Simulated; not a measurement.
# InGa3N4: how settings move the results, part 2 of 2

The task, for InGa3N4: test the k-point mesh on the displaced cell.

DFT PBE, scalar-relativistic, plane waves, PAW. The steps go on from the part before.

### 5 K-point mesh on the displaced cell set to 4×4×1

input.yaml reads:

```yaml
crystal:
  lattice:
    - [3.2456567802, 0.0187955798, 0.0212509506]
    - [-1.6065509405, 2.8635656221, -0.0148881542]
    - [0.069592387, -0.0161188984, 10.8293761134]
  atoms:
    - { symbol: In, position: [-0.0223922382, -0.0256852858, 1.0113570328] }
    - { symbol: Ga, position: [0.6968117735, 0.3579475661, 0.2682280757] }
    - { symbol: Ga, position: [0.6350924488, 0.3191336441, 0.7324510944] }
    - { symbol: Ga, position: [0.0320198467, 0.0066511381, 0.5030638746] }
    - { symbol: "N", position: [0.683485799, 0.3300759564, 0.079133307] }
    - { symbol: "N", position: [0.6556756967, 0.3240588878, 0.5502499542] }
    - { symbol: "N", position: [-0.0043146905, -0.0019832826, 0.3205899303] }
    - { symbol: "N", position: [-0.0111152116, 0.0018315818, 0.7970993964] }
basis:
  ecutwfc: 420
kpoints:
  mp_grid: { grid: [4, 4, 1] }
hamiltonian:
  xc: pbe
scf:
  occupations: { method: gaussian, width: 0.02 }
output:
  forces: true
  stress: true
  eigenvalues: true
```

On the command line:

```sh
dft run input.yaml --threads 2 --pin off --max-ram 5120MiB --backend cpu --events-out ev --progress --plain --runs-dir out
```

The log of the run:

```text
Warning: RAYON_NUM_THREADS=2 ignored (pool sized by the plan → 2); use --threads N
Engine: dft, x86_64-unknown-linux-gnu
Pseudopotentials: kind: paw
Pseudopotential: In, paw, valence charge 13, recommended cutoff 420 eV (normal), In.paw
Pseudopotential: Ga, paw, valence charge 13, recommended cutoff 420 eV (normal), Ga.paw
Pseudopotential: N, paw, valence charge 5, recommended cutoff 420 eV (normal), N.paw
Functional definition: PBE
  parameter kappa = 0.804
  parameter beta = 0.06672455060314922
  exchange = pbe_x(kappa = kappa, mu = beta*pi^2/3)
  correlation = pbe_c(beta = beta)
Crystal: 8 atoms, lattice volume = 100.972 Å³
Basis set: ecut = 420 eV, 2007 PW (Γ), exchange–correlation on 48×48×150 points (8 copies of the dense FFT grid, shifted against one another)
Bands: 44, of which v1, the nominal top of the filled ones, is band 36 counted from 1 (35 counted from 0)
Symmetry: 1 space group operations
Space group: P1 (ITA 1), of the structure as read, at distance tolerance 4.7e-5 Å
k-points: 10 of 16 (time reversal used)
Non-local potential: In, projectors of the file, l = 0: 2, l = 1: 2, l = 2: 2, l = 3: 2
Non-local potential: Ga, projectors of the file, l = 0: 2, l = 1: 2, l = 2: 3, l = 3: 1
Non-local potential: N, projectors of the file, l = 0: 2, l = 1: 2, l = 2: 1
PAW form: soft (Blöchl's): semilocal exchange-correlation on the pseudo side does not see the compensation charge
PAW one-centre angular grid: In, 590 points (default); XC on 64 Gauss nodes
PAW one-centre angular grid: Ga, 590 points (default); XC on 64 Gauss nodes
PAW one-centre angular grid: N, 110 points (default); XC on 64 Gauss nodes
Initial density: superposition of atomic densities (neutral atoms: chi_scale 0, normalization atom), corrected by the library's trained network
Initial wavefunctions: pseudopotential atomic-orbital guess
Functional: x = pbe(κ = 0.804, μ = 0.2195149727645171), c = pbe(β = 0.06672455060314922)
SCF iter   1: F=—  HF=-18484.138257 eV  |F-HF|=—  |Δ(HF+E_count)|=         —  Δρ=2.69e-3  dr2=1.03e-2  ethr=1.77e-3  ⟨swp⟩=6.1  Hψ=1651  notcnv=0
preconditioner: auto → Resta (q_TF=auto, 2.579 Å⁻¹)  ε∞=4.9  [insulator: Δε(μ)=0.593 eV  Ē_g=15.948 eV  σ=0.020 eV  W_gap=1.00  n_scr=38 (ndim 8)  ℏωp=31.4 eV  f_vac=0.011  D(μ)=0.00/eV (n_scr^D=0)  ε∞_Penn≈4.9]
SCF iter   2: F=—  HF=-18484.137307 eV  |F-HF|=—  |Δ(HF+E_count)|=   9.50e-4  Δρ=1.25e-3  dr2=1.63e-3  ethr=1.43e-5  ⟨swp⟩=2.0  Hψ=778  notcnv=0  defer=38
SCF iter   3: F=—  HF=-18484.137311 eV  |F-HF|=—  |Δ(HF+E_count)|=   3.79e-6  Δρ=5.16e-4  dr2=3.45e-4  ethr=2.26e-6  ⟨swp⟩=2.0  Hψ=512  notcnv=0  defer=8
automatic band count: iteration 3 solves 41 bands in place of 44: the levels show a gap, and the empty bands left out lie too high to hold charge; the band table lists the bands solved (type scf.n_extra_bands for more)
SCF iter   4: F=—  HF=-18484.137342 eV  |F-HF|=—  |Δ(HF+E_count)|=   3.18e-5  Δρ=1.60e-4  dr2=3.00e-5  ethr=4.80e-7  ⟨swp⟩=2.2  Hψ=631  notcnv=0  defer=8
SCF iter   5: F=—  HF=-18484.137325 eV  |F-HF|=—  |Δ(HF+E_count)|=   1.75e-5  Δρ=8.07e-5  dr2=6.46e-6  ethr=4.17e-8  ⟨swp⟩=2.0  Hψ=731  notcnv=0  defer=8
SCF iter   6: F=—  HF=-18484.137328 eV  |F-HF|=—  |Δ(HF+E_count)|=   2.61e-6  Δρ=2.58e-5  dr2=5.67e-7  ethr=8.98e-9  ⟨swp⟩=2.0  Hψ=746  notcnv=0  defer=8
SCF iter   7: F=—  HF=-18484.137328 eV  |F-HF|=—  |Δ(HF+E_count)|=   3.48e-7  Δρ=1.06e-5  dr2=1.12e-7  ethr=1.39e-10  ⟨swp⟩=8.9  Hψ=1811  notcnv=0
SCF iter   8: F=-18484.137328 eV  HF=-18484.137328 eV  |F-HF|=5.10e-9  |Δ(HF+E_count)|=   7.08e-8  Δρ=3.21e-6  dr2=9.19e-9  ethr=1.39e-10  ⟨swp⟩=4.4  Hψ=1596  notcnv=0
SCF 1 converged in 8 iterations: F = -18484.137328 eV  dr2 = 9.19e-9
SCF converged after 8 iterations
Free energy (F): -18484.137328 eV
Harris-Foulkes:  -18484.137328 eV  (|F-HF|=5.10e-9)
Internal energy: -18484.137328 eV  (E = F + TS)
E sigma→0 (E₀):  -18484.137328 eV
Fermi energy:    10.135734 eV
--- Per-component energies (eV) ---
  E_band       = -34.564281
  E_kinetic    = 1114.676365
  E_local      = -7408.294223  (includes V_loc(G=0)·N_el)
  E_nonlocal   = 1838.953627
  E_hartree    = 3318.709684
  E_xc         = -659.944291
  E_vxc        = -575.912536  (∫ρ·V_xc dr)
  E_paw        = -10647.489972  (= ΣΔE_a)
  E_vpaw       = -1641.408260  (= ΣTr[D̂ρ^β])
  E_aug_tail   = 0.000084  (compensation charges beyond the density's cutoff)
  E_ewald      = -6040.748603
  E_smearing   = -0.000000  (= −TS)
  E_closure    = -0.000000  (closes the sum)
  Σ components = -18484.137328   (vs F -18484.137328, Δ=0.00e0)
--- Forces (eV/Å), atoms counted from 1 ---
  atom   1  In     1.67304652     0.47958758    -2.38160905
  atom   2  Ga    -0.59029033    -0.79629780    -1.06541422
  atom   3  Ga     0.51188529     0.45970599     1.51386353
  atom   4  Ga    -1.65798259    -0.89896320    -0.81599671
  atom   5  N     -1.68700327    -0.28216014     2.19612808
  atom   6  N      1.41473537     0.89525725     0.73894039
  atom   7  N      0.69905102     0.61669326     0.11725552
  atom   8  N     -0.36343709    -0.47381734    -0.30314081
  max |Σ_I F_I| component: 2.67e-5 eV/Å
--- Stress (GPa, compression-positive) ---
        9.513095      -3.004459      -1.415830
       -3.004459       6.694679       0.455122
       -1.415830       0.455122      -1.449132
  P = ⅓ Tr σ = 4.9195 GPa (49.195 kbar)
--- Band table (eV; the first three rows and the last of 10) ---
  k-point 0: bands = ["-6.4752", "-6.0023", "-5.7735", "-4.9960", "-4.4272", "-4.3995", "-4.3016", "-4.2657", "-4.2320", "-4.1633", "-4.1504", "-4.0569", "-4.0508", "-3.8717", "-3.8651", "-3.8429", "-3.7708", "-3.6935", "-3.6786", "-3.6726", "-3.3792", "-3.2911", "-3.2671", "-2.2910", "2.9207", "5.5780", "5.9214", "7.8286", "8.1207", "8.6353", "8.8844", "9.2724", "9.3648", "9.4195", "9.7120", "9.8202", "10.4513", "12.6972", "12.9105", "13.2876", "16.5892"]
  k-point 1: bands = ["-6.1309", "-5.8341", "-5.6987", "-4.8619", "-4.3715", "-4.3275", "-4.2535", "-4.2198", "-4.1913", "-4.1227", "-4.0990", "-4.0450", "-4.0322", "-3.7994", "-3.7508", "-3.7273", "-3.6886", "-3.6702", "-3.5929", "-3.4263", "-3.2769", "-3.1722", "-2.8375", "-1.8675", "3.5838", "4.6680", "4.9784", "5.8420", "6.5884", "7.2685", "7.4504", "7.6475", "8.1862", "8.7222", "8.8627", "9.2208", "12.7326", "13.9580", "14.2587", "14.9129", "16.2149"]
  k-point 2: bands = ["-5.8940", "-5.8238", "-5.6092", "-4.8110", "-4.3335", "-4.3143", "-4.2565", "-4.1837", "-4.1407", "-4.0930", "-4.0681", "-3.9999", "-3.8784", "-3.7813", "-3.7634", "-3.6440", "-3.6374", "-3.4841", "-3.3599", "-3.1752", "-2.8475", "-2.5121", "-1.9829", "-1.3512", "2.6589", "2.9799", "3.6650", "4.4111", "5.5988", "6.6402", "7.2992", "7.5085", "7.6827", "7.9988", "8.1186", "8.6879", "13.3807", "13.5348", "14.3930", "14.5023", "14.9424"]
  k-point 9: bands = ["-5.9000", "-5.8325", "-5.6119", "-4.8058", "-4.3346", "-4.3111", "-4.2503", "-4.1822", "-4.1486", "-4.0917", "-4.0709", "-3.9977", "-3.8722", "-3.7857", "-3.7622", "-3.6309", "-3.6291", "-3.4791", "-3.3549", "-3.1651", "-2.7312", "-2.4483", "-1.8895", "-1.2697", "2.8610", "3.0682", "3.8221", "4.3786", "5.6990", "6.3556", "7.2032", "7.5326", "7.5845", "7.8867", "8.0654", "8.5111", "13.1723", "13.2420", "13.9778", "14.2136", "15.3026"]
```

Wall time 3.7 s (2 threads of Intel Xeon at 2.50GHz (Skylake/Cascade Lake), shared host); peak memory 0.39 GiB.

Read-out: -2310.5172 eV/atom at zero smearing, pressure 4.92 GPa, largest force 2.950 eV/Å and a gap of 0.63 eV on the mesh.

### 6 K-point mesh on the displaced cell: 6×6×2

Edit input.yaml of step 5 so:

```diff
@@ -17,3 +17,3 @@
 kpoints:
-  mp_grid: { grid: [4, 4, 1] }
+  mp_grid: { grid: [6, 6, 2] }
 hamiltonian:
```

On the command line:

```sh
dft run input.yaml --threads 2 --pin off --max-ram 5120MiB --backend cpu --events-out ev --progress --plain --runs-dir out
```

The log of the run:

```text
Warning: RAYON_NUM_THREADS=2 ignored (pool sized by the plan → 2); use --threads N
[... 10 set-up lines as earlier in the session ...]
Crystal: 8 atoms, lattice volume = 100.972 Å³
Basis set: ecut = 420 eV, 2007 PW (Γ), exchange–correlation on 48×48×150 points (8 copies of the dense FFT grid, shifted against one another)
Bands: 44, of which v1, the nominal top of the filled ones, is band 36 counted from 1 (35 counted from 0)
[... 2 set-up lines as earlier in the session ...]
k-points: 40 of 72 (time reversal used)
[... 10 set-up lines as earlier in the session ...]
SCF iter   1: F=—  HF=-18484.265754 eV  |F-HF|=—  |Δ(HF+E_count)|=         —  Δρ=2.33e-3  dr2=9.86e-3  ethr=1.77e-3  ⟨swp⟩=6.3  Hψ=6684  notcnv=0
preconditioner: auto → Resta (q_TF=auto, 2.579 Å⁻¹)  ε∞=4.9  [insulator: Δε(μ)=0.593 eV  Ē_g=15.953 eV  σ=0.020 eV  W_gap=1.00  n_scr=38 (ndim 8)  ℏωp=31.4 eV  f_vac=0.011  D(μ)=0.00/eV (n_scr^D=0)  ε∞_Penn≈4.9]
SCF iter   2: F=—  HF=-18484.264931 eV  |F-HF|=—  |Δ(HF+E_count)|=   8.23e-4  Δρ=1.03e-3  dr2=1.35e-3  ethr=1.37e-5  ⟨swp⟩=2.0  Hψ=3209  notcnv=0  defer=119
SCF iter   3: F=—  HF=-18484.264912 eV  |F-HF|=—  |Δ(HF+E_count)|=   1.82e-5  Δρ=4.55e-4  dr2=3.53e-4  ethr=1.88e-6  ⟨swp⟩=2.3  Hψ=2324  notcnv=0  defer=79
automatic band count: iteration 3 solves 43 bands in place of 44: the levels show a gap, and the empty bands left out lie too high to hold charge; the band table lists the bands solved (type scf.n_extra_bands for more)
SCF iter   4: F=—  HF=-18484.264935 eV  |F-HF|=—  |Δ(HF+E_count)|=   2.25e-5  Δρ=1.39e-4  dr2=2.30e-5  ethr=4.91e-7  ⟨swp⟩=2.2  Hψ=2477  notcnv=0  defer=79
SCF iter   5: F=—  HF=-18484.264914 eV  |F-HF|=—  |Δ(HF+E_count)|=   2.09e-5  Δρ=7.84e-5  dr2=5.58e-6  ethr=3.19e-8  ⟨swp⟩=2.0  Hψ=2998  notcnv=0  defer=79
SCF iter   6: F=—  HF=-18484.264914 eV  |F-HF|=—  |Δ(HF+E_count)|=   4.16e-8  Δρ=1.99e-5  dr2=3.69e-7  ethr=7.74e-9  ⟨swp⟩=2.0  Hψ=3077  notcnv=0  defer=79
SCF iter   7: F=—  HF=-18484.264914 eV  |F-HF|=—  |Δ(HF+E_count)|=   3.34e-7  Δρ=9.74e-6  dr2=1.03e-7  ethr=1.39e-10  ⟨swp⟩=8.9  Hψ=7413  notcnv=0
SCF iter   8: F=-18484.264914 eV  HF=-18484.264914 eV  |F-HF|=2.38e-9  |Δ(HF+E_count)|=   8.53e-9  Δρ=3.34e-6  dr2=1.04e-8  ethr=1.39e-10  ⟨swp⟩=4.1  Hψ=6036  notcnv=0
SCF 1 converged in 8 iterations: F = -18484.264914 eV  dr2 = 1.04e-8
SCF converged after 8 iterations
Free energy (F): -18484.264914 eV
Harris-Foulkes:  -18484.264914 eV  (|F-HF|=2.38e-9)
Internal energy: -18484.264914 eV  (E = F + TS)
E sigma→0 (E₀):  -18484.264914 eV
Fermi energy:    10.118747 eV
--- Per-component energies (eV) ---
  E_band       = -35.200889
  E_kinetic    = 1114.183438
  E_local      = -7407.386249  (includes V_loc(G=0)·N_el)
  E_nonlocal   = 1838.835389
  E_hartree    = 3317.925586
  E_xc         = -660.080254
  E_vxc        = -576.067459  (∫ρ·V_xc dr)
  E_paw        = -10646.994304  (= ΣΔE_a)
  E_vpaw       = -1640.619240  (= ΣTr[D̂ρ^β])
  E_aug_tail   = 0.000083  (compensation charges beyond the density's cutoff)
  E_ewald      = -6040.748603
  E_smearing   = -0.000000  (= −TS)
  E_closure    = -0.000000  (closes the sum)
  Σ components = -18484.264914   (vs F -18484.264914, Δ=0.00e0)
--- Forces (eV/Å), atoms counted from 1 ---
  atom   1  In     1.67878023     0.48079863    -2.37507212
  atom   2  Ga    -0.59073635    -0.79203900    -1.06964243
  atom   3  Ga     0.50794911     0.46147510     1.51776929
  atom   4  Ga    -1.65068060    -0.89914980    -0.79926136
  atom   5  N     -1.69365379    -0.28103924     2.17406783
  atom   6  N      1.40714890     0.89714057     0.74898501
  atom   7  N      0.70068821     0.61102726     0.09260176
  atom   8  N     -0.35949247    -0.47820837    -0.28941215
  max |Σ_I F_I| component: 3.58e-5 eV/Å
--- Stress (GPa, compression-positive) ---
        9.506805      -3.013858      -1.408074
       -3.013858       6.653083       0.444934
       -1.408074       0.444934      -0.988361
  P = ⅓ Tr σ = 5.0572 GPa (50.572 kbar)
--- Band table (eV; the first three rows and the last of 40) ---
  k-point 0: bands = ["-6.4906", "-6.0137", "-5.7824", "-5.0162", "-4.4277", "-4.4000", "-4.2968", "-4.2612", "-4.2301", "-4.1610", "-4.1481", "-4.0503", "-4.0440", "-3.8714", "-3.8696", "-3.8478", "-3.7710", "-3.6956", "-3.6821", "-3.6764", "-3.3838", "-3.2902", "-3.2662", "-2.2994", "2.9100", "5.5642", "5.9065", "7.8095", "8.1050", "8.6157", "8.8681", "9.2437", "9.3400", "9.3972", "9.6860", "9.7985", "10.4389", "12.6883", "12.9006", "13.2737", "16.5771", "17.5347", "18.0717"]
  k-point 1: bands = ["-6.4811", "-6.0292", "-5.7789", "-5.0211", "-4.4278", "-4.4000", "-4.2969", "-4.2614", "-4.2301", "-4.1610", "-4.1483", "-4.0500", "-4.0437", "-3.8924", "-3.8674", "-3.8483", "-3.8412", "-3.7525", "-3.6833", "-3.6770", "-3.2907", "-3.2742", "-2.8977", "-2.6697", "3.5976", "4.0368", "7.5862", "7.8213", "8.0533", "8.1115", "8.5968", "8.8515", "9.2736", "9.3816", "9.6706", "9.7836", "11.6293", "11.9065", "12.7750", "13.4509", "16.6921", "17.9845", "18.0455"]
  k-point 2: bands = ["-6.3091", "-5.9140", "-5.7387", "-4.9363", "-4.4032", "-4.3564", "-4.2698", "-4.2279", "-4.1979", "-4.1604", "-4.1338", "-4.0504", "-4.0440", "-3.8331", "-3.8261", "-3.8031", "-3.7173", "-3.6810", "-3.6681", "-3.5043", "-3.3428", "-3.2820", "-3.1189", "-2.0938", "3.2462", "5.3301", "5.6261", "6.6756", "7.2525", "7.6931", "8.0327", "8.1519", "8.4986", "9.0165", "9.1722", "9.4886", "11.9554", "13.6671", "13.9004", "14.3699", "16.4845", "16.7117", "17.1208"]
  k-point 39: bands = ["-5.9096", "-5.8452", "-5.6172", "-4.8228", "-4.3324", "-4.3109", "-4.2469", "-4.1798", "-4.1418", "-4.0875", "-4.0654", "-3.9908", "-3.8770", "-3.7900", "-3.7658", "-3.6353", "-3.6283", "-3.4789", "-3.3547", "-3.1641", "-2.7455", "-2.4421", "-1.9120", "-1.2763", "2.8170", "3.1107", "3.9017", "4.1000", "6.1969", "6.3717", "6.7825", "7.1668", "7.7388", "8.0557", "8.1455", "8.3889", "13.0854", "13.3804", "13.5405", "14.3430", "16.0076", "16.2660", "16.7750"]
```

It took 14 s on 2 threads of Intel Xeon at 2.50GHz (Skylake/Cascade Lake), shared host; peak memory 0.46 GiB.

Result: -2310.5331 eV/atom at zero smearing, pressure 5.06 GPa, largest force 2.948 eV/Å and a gap of 0.64 eV on the mesh.

### 7 Summary: the k-point mesh on the displaced cell

Energies are per atom, extrapolated to zero smearing, and count from the run at 8×8×2. Pressure is positive in compression.

| mesh | ΔE (meV/atom) | pressure (GPa) | largest change of a force component (eV/Å) | gap on the mesh (eV) | irreducible points | SCF cycles | CPU time |
| --- | --- | --- | --- | --- | --- | --- | --- |
| 1×1×1 | 3553 | 34.05 | 4.397 | 0.028 | 1 | 27 | 4.5 s |
| 2×2×1 | 394 | 5.90 | 0.389 | 0.504 | 4 | 9 | 3.4 s |
| 4×4×1 | 17.1 | 4.92 | 0.025 | 0.631 | 10 | 8 | 6.7 s |
| 6×6×2 | 1.17 | 5.06 | 0.003 | 0.640 | 40 | 8 | 27 s |
| 8×8×2 | 0.00 | 5.08 | 0.000 | 0.642 | 68 | 8 | 50 s |

Times: CPU seconds on a shared machine, a rough guide.

### 8 Results

This closing draws on all 2 parts.

```
                                                                  quantity                      value
k-point mesh on the displaced cell: within 10 and 1 meV/atom of 8×8×2 from  6×6×2; none of the others
```

The energy still moves by 1.17 meV/atom between the last two values of the k-point mesh on the displaced cell, so 1 meV/atom is not shown to be reached. The energy moves one way along this series. Forces stay within 0.01 eV/Å of the reference from 6×6×2 on. The final runs have no spin polarisation, so a magnetic state may lie lower.

Spin-orbit coupling is left out, though the cell holds In; it can move the gap.
